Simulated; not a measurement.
# ZnO: a line through a two-coordinate scan

How does the energy of ZnO (P6_3mc, No. 186; 4 atoms in the cell) vary with equal normal strain along x, y and z, at amplitude of mode 4 (88 cm⁻¹) = −0.066 Å?

Computed with an electronic-structure code (DFT PBEsol, scalar-relativistic, plane waves, PAW, unless a step's input says otherwise).

### 1 The starting structure

Symmetry: P6_3mc, No. 186, hexagonal system. Conventional cell: a = 3.231 Å, b = 3.231 Å, c = 5.215 Å, α = 90.00°, β = 90.00°, γ = 120.00°. Zn (site symmetry 3m) is surrounded by 4 O at 1.97 to 1.98 Å. Around O (site symmetry 3m) lie 4 Zn at 1.97 to 1.98 Å.

As a file:

```
Zn O
1.0
     3.23093    0.00000    0.00000
    -1.61547    2.79807    0.00000
     0.00000    0.00000    5.21537
Zn O
2 2
Direct
  0.33333 0.66667 0.00158
  0.66667 0.33333 0.50158
  0.33333 0.66667 0.38052
  0.66667 0.33333 0.88052
```

It is the result of an earlier relaxation at this level (volume 11.79 Å³/atom; gap on the mesh: 0.70 eV).

### 2 Plan of the line

The energy is mapped over a normal mode and a strain (zone-centre modes of the cell shown) (x along [1 0 0], y along [1 2 0], z along [0 0 1] of the conventional cell).

First coordinate, amplitude of mode 4 (88 cm⁻¹), largest displacement in the unstrained cell: 9 values from −0.262 Å. Second coordinate, equal normal strain along x, y and z: 7 values from −2.50 %.

Nothing else is relaxed (the pattern is fixed in fractional coordinates). Energies count from the relaxed high-symmetry cell. Points are written as (first, second).

The modes come from a phonon run on the reference cell, made beforehand.

The patterns, per unit of each coordinate (Å):

| atom | x1 | y1 | z1 |
| --- | --- | --- | --- |
| Zn1 | 1.000 | 0.000 | 0.000 |
| Zn2 | -1.000 | 0.000 | 0.000 |
| O3 | -0.831 | 0.000 | 0.000 |
| O4 | 0.831 | 0.000 | 0.000 |

### 3 Grid point (−0.066 Å, −2.50 %)

Input file input.yaml:

```yaml
crystal:
  lattice:
    - [3.1501585339, 0.0, 0.0]
    - [-1.5750792669, 2.7281173164, 0.0]
    - [0.0, 0.0, 5.0849839303]
  atoms:
    - { symbol: Zn, position: [0.3130605441, 0.6666666667, 0.0015754465] }
    - { symbol: Zn, position: [0.6869394559, 0.3333333333, 0.5015754465] }
    - { symbol: O, position: [0.3501716396, 0.6666666667, 0.3805245535] }
    - { symbol: O, position: [0.6498283604, 0.3333333333, 0.8805245535] }
basis:
  ecutwfc: 520.0
kpoints:
  mp_grid: { grid: [9, 9, 6] }
hamiltonian:
  xc: pbesol
  pseudopotentials: { kind: paw, paw: { folder: soft_1 } }
scf:
  occupations: { method: gaussian, width: 0.05 }
output:
  forces: true
  stress: true
  eigenvalues: true
```

Started as:

```bash
$ dft run input.yaml --threads 1 --pin off --max-ram 2048MiB --backend cpu --events-out ev --progress --plain --runs-dir out
```

Standard output, shortened:

```text
Warning: <dir> the record states the generating functional pbe (its physics header spells it `PBE`), which answers neither for hamiltonian.xc's functional nor for the pbesol family's — results may be inconsistent (PPs are generated against a specific XC)
[...]
Warning: RAYON_NUM_THREADS=1 ignored (pool sized by the plan → 1); use --threads N
[...]
Pseudopotentials: kind: paw
Pseudopotential: Zn, paw, valence charge 12, recommended cutoff 420 eV (normal), <dir>
Pseudopotential: O, paw, valence charge 6, recommended cutoff 420 eV (normal), <dir>
Functional definition: PBEsol
[...]
Crystal: 4 atoms, lattice volume = 43.700 Å³
Basis set: ecut = 520 eV, 1165 PW (Γ), exchange–correlation on 48×48×80 points (8 copies of the dense FFT grid, shifted against one another)
Bands: 22, of which v1, the nominal top of the filled ones, is band 18 counted from 1 (17 counted from 0)
Symmetry: 2 space group operations
Space group: P21 (ITA 4), of the structure as read, at distance tolerance 3.5e-5 Å
k-points: 164 of 486 (time reversal used)
[...]
SCF iter   1: F=—  HF=-7685.017480 eV  |F-HF|=—  |Δ(HF+E_count)|=         —  Δρ=1.13e-1  dr2=2.93e0  ethr=3.10e-3  ⟨swp⟩=6.1  Hψ=19197  notcnv=0
[...]
SCF iter   9: F=-7684.141088 eV  HF=-7684.141088 eV  |F-HF|=1.18e-9  |Δ(HF+E_count)|=   5.79e-7  Δρ=8.76e-6  dr2=2.43e-8  ethr=2.78e-10  ⟨swp⟩=3.6  Hψ=18253  notcnv=0
[...]
SCF converged after 9 iterations
Free energy (F): -7684.141088 eV
[...]
E sigma→0 (E₀):  -7684.141088 eV
Fermi energy:    8.776791 eV
[...]
--- Forces (eV/Å), atoms counted from 1 ---
  atom   1  Zn     0.12301758     0.00497176     0.03265505
  atom   2  Zn    -0.12301758    -0.00497176     0.03265505
  atom   3  O      0.02877324     0.00586970    -0.03266248
  atom   4  O     -0.02877324    -0.00586970    -0.03266248
[...]
--- Stress (GPa, compression-positive) ---
       12.971494       0.453545       0.000000
        0.453545      13.035551       0.000000
        0.000000       0.000000      12.606894
  P = ⅓ Tr σ = 12.8713 GPa (128.713 kbar)
--- Band table (eV; the first three rows and the last of 164) ---
  k-point 0: bands = ["-10.4129", "-9.5053", "1.9415", "2.1223", "2.1956", "2.2230", "2.3696", "2.4337", "3.5942", "3.6544", "3.8464", "3.9005", "4.1940", "7.4288", "7.5160", "8.2473", "8.3452", "8.3820", "9.1716", "13.8103", "16.6909", "21.3368"]
[...]
```

It took 12 s on 1 thread of Intel Xeon 6975P-C (Granite Rapids), shared host; peak memory 0.53 GiB.

On the map this point reads 137 meV.

### 4 Changed: symmetry.detect false, mp_grid.shift [0.5, 0.5, 0.5], chi_scale 0.0, ecutwfc left out

Changes to input.yaml since step 3:

```diff
@@ -10,6 +10,5 @@
     - { symbol: O, position: [0.6498283604, 0.3333333333, 0.8805245535] }
-basis:
-  ecutwfc: 520.0
+  symmetry: { detect: false }
 kpoints:
-  mp_grid: { grid: [9, 9, 6] }
+  mp_grid: { grid: [9, 9, 6], shift: [0.5, 0.5, 0.5] }
 hamiltonian:
@@ -19,5 +18,6 @@
   occupations: { method: gaussian, width: 0.05 }
+  initial_density: { chi_scale: 0.0 }
 output:
   forces: true
+  eigenvalues: true
   stress: true
-  eigenvalues: true
```

Started as:

```bash
$ dft run input.yaml --threads 1 --pin off --max-ram 2048MiB --backend cpu --events-out ev --progress --plain --runs-dir out
```

Standard output, shortened:

```text
Warning: <dir> the record states the generating functional pbe (its physics header spells it `PBE`), which answers neither for hamiltonian.xc's functional nor for the pbesol family's — results may be inconsistent (PPs are generated against a specific XC)
[...]
Warning: RAYON_NUM_THREADS=1 ignored (pool sized by the plan → 1); use --threads N
[...]
[... 4 set-up lines as earlier in the session ...]
[...]
Crystal: 4 atoms, lattice volume = 43.700 Å³
Basis set: ecut = 420 eV, 845 PW (Γ), exchange–correlation on 48×48×72 points (8 copies of the dense FFT grid, shifted against one another)
Bands: 22, of which v1, the nominal top of the filled ones, is band 18 counted from 1 (17 counted from 0)
Symmetry: 1 space group operations
k-points: 243 of 486 (time reversal used)
[...]
SCF iter   1: F=—  HF=-7686.886083 eV  |F-HF|=—  |Δ(HF+E_count)|=         —  Δρ=1.46e-1  dr2=9.80e0  ethr=3.10e-3  ⟨swp⟩=6.1  Hψ=27861  notcnv=0
[...]
SCF iter   9: F=-7684.125084 eV  HF=-7684.125084 eV  |F-HF|=1.35e-8  |Δ(HF+E_count)|=   6.93e-7  Δρ=1.17e-5  dr2=5.92e-8  ethr=2.78e-10  ⟨swp⟩=3.7  Hψ=26375  notcnv=0
[...]
SCF converged after 9 iterations
Free energy (F): -7684.125084 eV
[...]
E sigma→0 (E₀):  -7684.125084 eV
Fermi energy:    8.986480 eV
[...]
--- Forces (eV/Å), atoms counted from 1 ---
  atom   1  Zn     0.12318216     0.00480738     0.03266395
  atom   2  Zn    -0.12318220    -0.00480741     0.03268509
  atom   3  O      0.02890151     0.00588534    -0.03265583
  atom   4  O     -0.02890538    -0.00588521    -0.03267145
[...]
--- Stress (GPa, compression-positive) ---
       12.967505       0.456057       0.000002
        0.456057      13.032835       0.000000
        0.000002       0.000000      12.608921
  P = ⅓ Tr σ = 12.8698 GPa (128.698 kbar)
--- Band table (eV; the first three rows and the last of 243) ---
  k-point 0: bands = ["-10.3349", "-9.4908", "1.9911", "2.0571", "2.2205", "2.2539", "2.3928", "2.4576", "3.5811", "3.6519", "3.8576", "3.9360", "4.2719", "7.1038", "7.3354", "7.7314", "8.1771", "8.2536", "10.0092", "14.1429", "16.7189", "20.7871"]
[...]
```

It took 12 s on 1 thread of Intel Xeon 6975P-C (Granite Rapids), shared host; peak memory 0.51 GiB.

| run | ending | energy change | pressure (GPa) | gap (eV) | force (eV/Å) | cycles | time |
| --- | --- | --- | --- | --- | --- | --- | --- |
| step 3 | converged | 0 | 12.9 | 0.79 | 0.13 | 9 | 12 s |
| variant | converged | +4.0 meV/atom | 12.9 | 1.29 | 0.13 | 9 | 12 s |

Changing the use of symmetry, k-point mesh, start and cutoff moves the energy by +4.0 meV/atom, and the gap on the mesh goes from 0.79 to 1.29 eV. More than one kind of setting changed, and this run alone doesn't tell their shares apart. A gap read on a mesh depends on which points the mesh holds, and a coarse mesh shifts the density too.

### 5 Grid point (−0.066 Å, −1.67 %)

Changes to input.yaml since step 3:

```diff
@@ -2,5 +2,5 @@
   lattice:
-    - [3.1501585339, 0.0, 0.0]
-    - [-1.5750792669, 2.7281173164, 0.0]
-    - [0.0, 0.0, 5.0849839303]
+    - [3.1769752681, 0.0, 0.0]
+    - [-1.588487634, 2.7513412894, 0.0]
+    - [0.0, 0.0, 5.1282714858]
   atoms:
```

Started as:

```bash
$ dft run input.yaml --threads 1 --pin off --max-ram 2048MiB --backend cpu --events-out ev --progress --plain --runs-dir out
```

Standard output, shortened:

```text
[...]
SCF converged after 9 iterations
Free energy (F): -7684.214173 eV
[...]
E sigma→0 (E₀):  -7684.214173 eV
Fermi energy:    8.343566 eV
[...]
--- Forces (eV/Å), atoms counted from 1 ---
  atom   1  Zn     0.12361444     0.00483070     0.02749161
  atom   2  Zn    -0.12361444    -0.00483070     0.02749161
  atom   3  O      0.00899619     0.00555602    -0.02749877
  atom   4  O     -0.00899619    -0.00555602    -0.02749877
[...]
--- Stress (GPa, compression-positive) ---
        8.112390       0.344795       0.000000
        0.344795       8.184717      -0.000000
        0.000000      -0.000000       7.833560
  P = ⅓ Tr σ = 8.0436 GPa (80.436 kbar)
--- Band table (eV; the first three rows and the last of 164) ---
  k-point 0: bands = ["-10.5960", "-9.7343", "1.7431", "1.8629", "1.9292", "1.9569", "2.0976", "2.1582", "3.2471", "3.3047", "3.4854", "3.5366", "3.8191", "7.0470", "7.1303", "7.8419", "7.9321", "7.9648", "8.7223", "13.3052", "16.1938", "20.8001"]
[...]
```

It took 12 s on 1 thread of Intel Xeon 6975P-C (Granite Rapids), shared host; peak memory 0.54 GiB.

On the map this point reads 64 meV.

### 6 Grid point (−0.066 Å, −0.83 %)

Changes to input.yaml since step 5:

```diff
@@ -2,5 +2,5 @@
   lattice:
-    - [3.1769752681, 0.0, 0.0]
-    - [-1.588487634, 2.7513412894, 0.0]
-    - [0.0, 0.0, 5.1282714858]
+    - [3.2041150955, 0.0, 0.0]
+    - [-1.6020575477, 2.7748450694, 0.0]
+    - [0.0, 0.0, 5.1720805781]
   atoms:
```

Started as:

```bash
$ dft run input.yaml --threads 1 --pin off --max-ram 2048MiB --backend cpu --events-out ev --progress --plain --runs-dir out
```

Standard output, shortened:

```text
Warning: <dir> the record states the generating functional pbe (its physics header spells it `PBE`), which answers neither for hamiltonian.xc's functional nor for the pbesol family's — results may be inconsistent (PPs are generated against a specific XC)
[...]
Warning: RAYON_NUM_THREADS=1 ignored (pool sized by the plan → 1); use --threads N
[...]
[... 4 set-up lines as earlier in the session ...]
[...]
Crystal: 4 atoms, lattice volume = 45.985 Å³
Basis set: ecut = 520 eV, 1237 PW (Γ), exchange–correlation on 48×48×80 points (8 copies of the dense FFT grid, shifted against one another)
Bands: 22, of which v1, the nominal top of the filled ones, is band 18 counted from 1 (17 counted from 0)
[... 1 set-up line as earlier in the session ...]
Space group: P21 (ITA 4), of the structure as read, at distance tolerance 3.6e-5 Å
k-points: 164 of 486 (time reversal used)
[...]
SCF iter   9: F=-7684.256254 eV  HF=-7684.256254 eV  |F-HF|=4.71e-9  |Δ(HF+E_count)|=   3.56e-7  Δρ=4.22e-6  dr2=8.69e-9  ethr=2.78e-10  ⟨swp⟩=6.7  Hψ=18175  notcnv=0
[...]
SCF converged after 9 iterations
Free energy (F): -7684.256254 eV
[...]
E sigma→0 (E₀):  -7684.256254 eV
Fermi energy:    7.920674 eV
[...]
--- Forces (eV/Å), atoms counted from 1 ---
  atom   1  Zn     0.12394285     0.00468945     0.02281667
  atom   2  Zn    -0.12394285    -0.00468945     0.02281667
  atom   3  O     -0.00948178     0.00525791    -0.02282351
  atom   4  O      0.00948178    -0.00525791    -0.02282351
[...]
--- Stress (GPa, compression-positive) ---
        3.730484       0.245515       0.000000
        0.245515       3.810078       0.000000
        0.000000       0.000000       3.532036
  P = ⅓ Tr σ = 3.6909 GPa (36.909 kbar)
--- Band table (eV; the first three rows and the last of 164) ---
  k-point 0: bands = ["-10.7759", "-9.9587", "1.5425", "1.6107", "1.6649", "1.6940", "1.8278", "1.8850", "2.9044", "2.9594", "3.1295", "3.1779", "3.4506", "6.6751", "6.7545", "7.4468", "7.5297", "7.5583", "8.2830", "12.8097", "15.7066", "20.2730"]
[...]
```

Run time: 12 s. Hardware: 1 thread of Intel Xeon 6975P-C (Granite Rapids), shared host; peak memory 0.53 GiB.

On the map this point reads 22 meV.

### 7 Grid point (−0.066 Å, 0.00 %)

Changes to input.yaml since step 6:

```diff
@@ -2,5 +2,5 @@
   lattice:
-    - [3.2041150955, 0.0, 0.0]
-    - [-1.6020575477, 2.7748450694, 0.0]
-    - [0.0, 0.0, 5.1720805781]
+    - [3.2309318297, 0.0, 0.0]
+    - [-1.6154659148, 2.7980690424, 0.0]
+    - [0.0, 0.0, 5.2153681336]
   atoms:
```

Started as:

```bash
$ dft run input.yaml --threads 1 --pin off --max-ram 2048MiB --backend cpu --events-out ev --progress --plain --runs-dir out
```

Standard output, shortened:

```text
[...]
SCF converged after 9 iterations
Free energy (F): -7684.268865 eV
[...]
E sigma→0 (E₀):  -7684.268865 eV
Fermi energy:    7.517647 eV
[...]
--- Forces (eV/Å), atoms counted from 1 ---
  atom   1  Zn     0.12402485     0.00455466     0.01869130
  atom   2  Zn    -0.12402485    -0.00455466     0.01869130
  atom   3  O     -0.02633714     0.00497975    -0.01869896
  atom   4  O      0.02633714    -0.00497975    -0.01869896
[...]
--- Stress (GPa, compression-positive) ---
       -0.119447       0.156980       0.000000
        0.156980      -0.033646       0.000000
        0.000000       0.000000      -0.245131
  P = ⅓ Tr σ = -0.1327 GPa (-1.327 kbar)
--- Band table (eV; the first three rows and the last of 164) ---
  k-point 0: bands = ["-10.9488", "-10.1735", "1.3261", "1.3855", "1.4088", "1.4442", "1.5663", "1.6202", "2.5740", "2.6266", "2.7866", "2.8324", "3.0969", "6.3213", "6.3972", "7.0706", "7.1468", "7.1716", "7.8637", "12.3350", "15.2404", "19.7673"]
[...]
```

Wall time 12 s (1 thread of Intel Xeon 6975P-C (Granite Rapids), shared host); peak memory 0.55 GiB.

On the map this point reads 9 meV.

### 8 The run at (−0.066 Å, 0.83 %)

Changes to input.yaml since step 7:

```diff
@@ -2,5 +2,5 @@
   lattice:
-    - [3.2309318297, 0.0, 0.0]
-    - [-1.6154659148, 2.7980690424, 0.0]
-    - [0.0, 0.0, 5.2153681336]
+    - [3.2577485639, 0.0, 0.0]
+    - [-1.6288742819, 2.8212930155, 0.0]
+    - [0.0, 0.0, 5.2586556891]
   atoms:
```

Started as:

```bash
$ dft run input.yaml --threads 1 --pin off --max-ram 2048MiB --backend cpu --events-out ev --progress --plain --runs-dir out
```

Standard output, shortened:

```text
Warning: <dir> the record states the generating functional pbe (its physics header spells it `PBE`), which answers neither for hamiltonian.xc's functional nor for the pbesol family's — results may be inconsistent (PPs are generated against a specific XC)
[...]
Warning: RAYON_NUM_THREADS=1 ignored (pool sized by the plan → 1); use --threads N
[...]
[... 4 set-up lines as earlier in the session ...]
[...]
Crystal: 4 atoms, lattice volume = 48.333 Å³
Basis set: ecut = 520 eV, 1303 PW (Γ), exchange–correlation on 50×50×80 points (8 copies of the dense FFT grid, shifted against one another)
Bands: 22, of which v1, the nominal top of the filled ones, is band 18 counted from 1 (17 counted from 0)
[... 2 set-up lines as earlier in the session ...]
k-points: 164 of 486 (time reversal used)
[...]
SCF iter   9: F=-7684.255059 eV  HF=-7684.255059 eV  |F-HF|=6.52e-9  |Δ(HF+E_count)|=   3.93e-7  Δρ=4.46e-6  dr2=1.06e-8  ethr=2.78e-10  ⟨swp⟩=6.8  Hψ=18428  notcnv=0
[...]
SCF converged after 9 iterations
Free energy (F): -7684.255059 eV
[...]
E sigma→0 (E₀):  -7684.255059 eV
Fermi energy:    7.128811 eV
[...]
--- Forces (eV/Å), atoms counted from 1 ---
  atom   1  Zn     0.12390454     0.00442834     0.01499993
  atom   2  Zn    -0.12390454    -0.00442834     0.01499993
  atom   3  O     -0.04189748     0.00471870    -0.01500851
  atom   4  O      0.04189748    -0.00471870    -0.01500851
[...]
--- Stress (GPa, compression-positive) ---
       -3.539975       0.077109       0.000000
        0.077109      -3.448814       0.000000
        0.000000       0.000000      -3.597411
  P = ⅓ Tr σ = -3.5287 GPa (-35.287 kbar)
--- Band table (eV; the first three rows and the last of 164) ---
  k-point 0: bands = ["-11.1170", "-10.3817", "1.0885", "1.1573", "1.1653", "1.2248", "1.3095", "1.3602", "2.2513", "2.3017", "2.4522", "2.4956", "2.7535", "5.9807", "6.0532", "6.7081", "6.7781", "6.7992", "7.4584", "11.8745", "14.7885", "19.2761"]
[...]
```

Run time: 12 s. Hardware: 1 thread of Intel Xeon 6975P-C (Granite Rapids), shared host; peak memory 0.55 GiB.

That is 23 meV from the zero.

### 9 Variant: occupations.method tetrahedron_uncorrected, ecutwfc left out, width left out

Changes to input.yaml since step 8:

```diff
@@ -10,4 +10,2 @@
     - { symbol: O, position: [0.6498283604, 0.3333333333, 0.8805245535] }
-basis:
-  ecutwfc: 520.0
 kpoints:
@@ -18,6 +16,6 @@
 scf:
-  occupations: { method: gaussian, width: 0.05 }
+  occupations: { method: tetrahedron_uncorrected }
 output:
   forces: true
+  eigenvalues: true
   stress: true
-  eigenvalues: true
```

Started as:

```bash
$ dft run input.yaml --threads 1 --pin off --max-ram 2048MiB --backend cpu --events-out ev --progress --plain --runs-dir out
```

Standard output, shortened:

```text
Warning: <dir> the record states the generating functional pbe (its physics header spells it `PBE`), which answers neither for hamiltonian.xc's functional nor for the pbesol family's — results may be inconsistent (PPs are generated against a specific XC)
[...]
Warning: RAYON_NUM_THREADS=1 ignored (pool sized by the plan → 1); use --threads N
[...]
[... 4 set-up lines as earlier in the session ...]
[...]
Crystal: 4 atoms, lattice volume = 48.333 Å³
Basis set: ecut = 420 eV, 965 PW (Γ), exchange–correlation on 48×48×72 points (8 copies of the dense FFT grid, shifted against one another)
Bands: 22, of which v1, the nominal top of the filled ones, is band 18 counted from 1 (17 counted from 0)
[... 2 set-up lines as earlier in the session ...]
k-points: 164 of 486 (time reversal used)
[...]
SCF iter   9: F=-7684.238678 eV  HF=-7684.238678 eV  |F-HF|=4.20e-10  |Δ(HF+E_count)|=   1.53e-6  Δρ=1.22e-5  dr2=5.10e-8  ethr=2.78e-10  ⟨swp⟩=3.0  Hψ=17679  notcnv=0
[...]
SCF converged after 9 iterations
Free energy (F): -7684.238678 eV
[...]
E sigma→0 (E₀):  -7684.238678 eV
Fermi energy:    6.801862 eV
[...]
--- Forces (eV/Å), atoms counted from 1 ---
  atom   1  Zn     0.12372539     0.00444765     0.01482114
  atom   2  Zn    -0.12372539    -0.00444765     0.01482114
  atom   3  O     -0.04220803     0.00470239    -0.01483239
  atom   4  O      0.04220803    -0.00470239    -0.01483239
[...]
--- Stress (GPa, compression-positive) ---
       -3.534115       0.075802       0.000000
        0.075802      -3.441640       0.000000
        0.000000       0.000000      -3.582044
  P = ⅓ Tr σ = -3.5193 GPa (-35.193 kbar)
--- Band table (eV; the first three rows and the last of 164) ---
  k-point 0: bands = ["-11.1163", "-10.3808", "1.0923", "1.1613", "1.1688", "1.2273", "1.3135", "1.3642", "2.2563", "2.3066", "2.4574", "2.5007", "2.7583", "5.9833", "6.0558", "6.7109", "6.7808", "6.8019", "7.4590", "11.8751", "14.7899", "19.2775"]
[...]
```

It took 9.3 s on 1 thread of Intel Xeon 6975P-C (Granite Rapids), shared host; peak memory 0.49 GiB.

| run | ending | energy change | pressure (GPa) | gap (eV) | force (eV/Å) | cycles | time |
| --- | --- | --- | --- | --- | --- | --- | --- |
| step 8 | converged | 0 | -3.5 | 0.66 | 0.12 | 9 | 12 s |
| variant | converged | +4.1 meV/atom (σ→0) | -3.5 | 0.66 | 0.12 | 9 | 9.3 s |

Changing the smearing and cutoff moves the energy by +4.1 meV/atom (σ→0 values). More than one kind of setting changed, and this run alone doesn't tell their shares apart.

(Part 1 of 2 ends here.)
